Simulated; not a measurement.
# ZnCu: random packings, part 2 of 2

This session takes ZnCu and sets out to throw the atoms together at random, relax, and see how far above the crystal the cells end.

DFT PBE, scalar-relativistic, plane waves, PAW.

### Step 5. The final cell at tighter settings

The input, input.yaml:

```yaml
crystal:
  lattice:
    - [6.239876, 0.361881, -0.655892]
    - [0.382099, 6.419341, -0.07021]
    - [-0.626127, -0.122215, 4.953303]
  atoms:
    - { symbol: Zn, position: [0.8081290674, 0.3850819356, 0.4521205697] }
    - { symbol: Zn, position: [0.9270057123, 0.9636949604, 0.4734499181] }
    - { symbol: Zn, position: [0.6370373968, 0.720600955, 0.1767774128] }
    - { symbol: Zn, position: [0.1955277143, 0.3517209048, 0.8107664713] }
    - { symbol: Zn, position: [0.2689252065, 0.7928011525, 0.8171047822] }
    - { symbol: Zn, position: [0.1537323209, 0.2446326948, 0.2818723911] }
    - { symbol: Zn, position: [0.5409148826, 0.1180616413, 0.6425923205] }
    - { symbol: Cu, position: [0.9207932879, 0.9960086483, 0.9757657572] }
    - { symbol: Cu, position: [0.036584063, 0.6236996087, 0.1423908536] }
    - { symbol: Cu, position: [0.5332529753, 0.1328092935, 0.1395486959] }
    - { symbol: Cu, position: [0.6925878267, 0.736649488, 0.6990739388] }
    - { symbol: Cu, position: [0.7614807259, 0.3767872588, 0.9341388581] }
    - { symbol: Cu, position: [0.3047989297, 0.8731588269, 0.3318511599] }
    - { symbol: Cu, position: [0.413412942, 0.4997966239, 0.4864739897] }
basis:
  ecutwfc: 420
kpoints:
  mp_grid: { grid: [6, 5, 7] }
hamiltonian:
  xc: pbe
scf:
  occupations: { method: gaussian, width: 0.1 }
  n_extra_bands: 8
output:
  forces: true
  stress: true
  eigenvalues: true
  populations: true
  dos:
    method: { smearing: { sigma: 0.1, scheme: gaussian } }
    projected: true
    de: 0.02
```

The run is started by

```
$ dft run input.yaml --threads 2 --pin off --max-ram 4096MiB --backend cpu --events-out ev --progress --plain --runs-dir out
```

Log, cut to the lines that bear on the results:

```text
Warning: RAYON_NUM_THREADS=2 ignored (pool sized by the plan → 2); use --threads N
scf.n_extra_bands = 8 over 109 filled bands (N_el = 217.0): the run solves 117 bands
[...]
Pseudopotentials: kind: paw
Pseudopotential: Zn, paw, valence charge 12, recommended cutoff 420 eV (normal), Zn.paw
Pseudopotential: Cu, paw, valence charge 19, recommended cutoff 420 eV (normal), Cu.paw
Functional definition: PBE
[...]
Crystal: 14 atoms, lattice volume = 195.081 Å³
Basis set: ecut = 420 eV, 3835 PW (Γ), exchange–correlation on 90×90×72 points (8 copies of the dense FFT grid, shifted against one another)
Bands: 117, of which v1, the nominal top of the filled ones, is band 109 counted from 1 (108 counted from 0)
Symmetry: 1 space group operations
Space group: P1 (ITA 1), of the structure as read, at distance tolerance 5.8e-5 Å
k-points: 106 of 210 (time reversal used)
[...]
  atom   3  Zn     0.02990668    -0.00405536    -0.01185702
  atom   4  Zn     0.06876570     0.06250537     0.07915728
  atom   5  Zn    -0.02375044    -0.01879024     0.01441351
  atom   6  Zn     0.03831684     0.02563339    -0.04632050
  atom   7  Zn     0.03193635     0.01336943     0.05570909
  atom   8  Cu    -0.02711403    -0.04614941     0.01018866
[...]
--- Stress (GPa, compression-positive) ---
       -1.838055      -0.225574       1.043654
       -0.225574       0.725318       0.615019
        1.043654       0.615019       0.778491
  P = ⅓ Tr σ = -0.1114 GPa (-1.114 kbar)
--- Band table (eV; the first three rows and the last of 106) ---
[...]
--- Löwdin populations: 14 sites ---
  site symbol       q [e]
     0     Zn     11.3311
     1     Zn     11.3444
     2     Zn     11.3001
     3     Zn     11.3956
     4     Zn     11.3373
     5     Zn     11.2942
     6     Zn     11.2675
     7     Cu     19.0429
     8     Cu     19.0218
     9     Cu     19.0966
    10     Cu     19.0262
    11     Cu     19.0262
    12     Cu     19.0458
    13     Cu     19.0409
  spilling = 0.020412 (of n_electrons = 217.000000)
```

Run time: 4.5 min. Hardware: 2 threads of Arm Neoverse V1, shared host; peak memory 1.8 GiB.

Site by site:

| atom | Löwdin electrons |
| --- | --- |
| Zn1 | 11.33 |
| Zn2 | 11.34 |
| Zn3 | 11.30 |
| Zn4 | 11.40 |
| Zn5 | 11.34 |
| Zn6 | 11.29 |
| Zn7 | 11.27 |
| Cu8 | 19.04 |
| Cu9 | 19.02 |
| Cu10 | 19.10 |
| Cu11 | 19.03 |
| Cu12 | 19.03 |
| Cu13 | 19.05 |
| Cu14 | 19.04 |

The Löwdin counts miss 4.43 of the 217 electrons, which the atomic orbitals do not span, so they are no charges.

From dos.tsv and pdos.tsv, broadened by 0.1 eV: states an atom by window (eV from the Fermi level), up to where the solved bands end:

| from | to | total | Cu 3d | Zn 3d | Zn 4s | Cu 4s |
| --- | --- | --- | --- | --- | --- | --- |
| -8 | -7 | 3.917 | 0.065 | 3.662 | 0.096 | 0.086 |
| -7 | -6 | 1.273 | 0.019 | 1.137 | 0.066 | 0.048 |
| -6 | -5 | 0.263 | 0.046 | 0.044 | 0.100 | 0.066 |
| -5 | -4 | 0.539 | 0.309 | 0.032 | 0.093 | 0.087 |
| -4 | -3 | 2.008 | 1.807 | 0.042 | 0.043 | 0.069 |
| -3 | -2 | 2.471 | 2.308 | 0.030 | 0.041 | 0.054 |
| -2 | -1 | 0.508 | 0.286 | 0.006 | 0.083 | 0.067 |
| -1 | 0 | 0.307 | 0.064 | 0.004 | 0.061 | 0.056 |
| 0 | 1 | 0.292 | 0.033 | 0.003 | 0.048 | 0.052 |
| 1 | 2 | 0.237 | 0.015 | 0.002 | 0.036 | 0.034 |

The projections are the largest ones alone and need not add up to the total; deeper states lie under the table's range.

In this step's main run the largest force is 0.12 eV/Å and the pressure -0.1 GPa.

Local order, counting as bonded all pairs within 1.3 times the summed covalent radii:

| atom → neighbour | mean count | mean length (Å) | spread (Å) |
| --- | --- | --- | --- |
| Zn → Zn | 4.57 | 2.72 | 0.15 |
| Zn → Cu | 6.43 | 2.65 | 0.17 |
| Cu → Zn | 6.43 | 2.65 | 0.17 |
| Cu → Cu | 4.86 | 2.64 | 0.14 |

Coordination numbers: Zn 10-fold × 1, 11-fold × 5, 12-fold × 1; Cu 11-fold × 5, 12-fold × 2.

```
energy over the crystal (meV/atom) : 99
volume over the crystal's (ratio)  : 1.071
gap on the mesh (eV)               : 0.00
```

### Step 6. What came out

This closing draws on all 2 parts.

| quantity | value |
| --- | --- |
| atoms packed at random at 1.08 times the crystal's volume | energy over the crystal 99 meV/atom; volume over the crystal's 1.071; gap on the mesh 0.00 eV |

What this shows: The cell ends 99 meV/atom above the crystal (Pm-3m): relaxation stops in the nearest minimum, well above the ordered state. In the last cell 5 of 7 Cu atoms have 11 neighbours. One draw a cell, in a box small enough for each atom to feel its images: these are samples, not averages. The crystal stands on its own mesh, so a few meV/atom of the differences may come from the meshes.
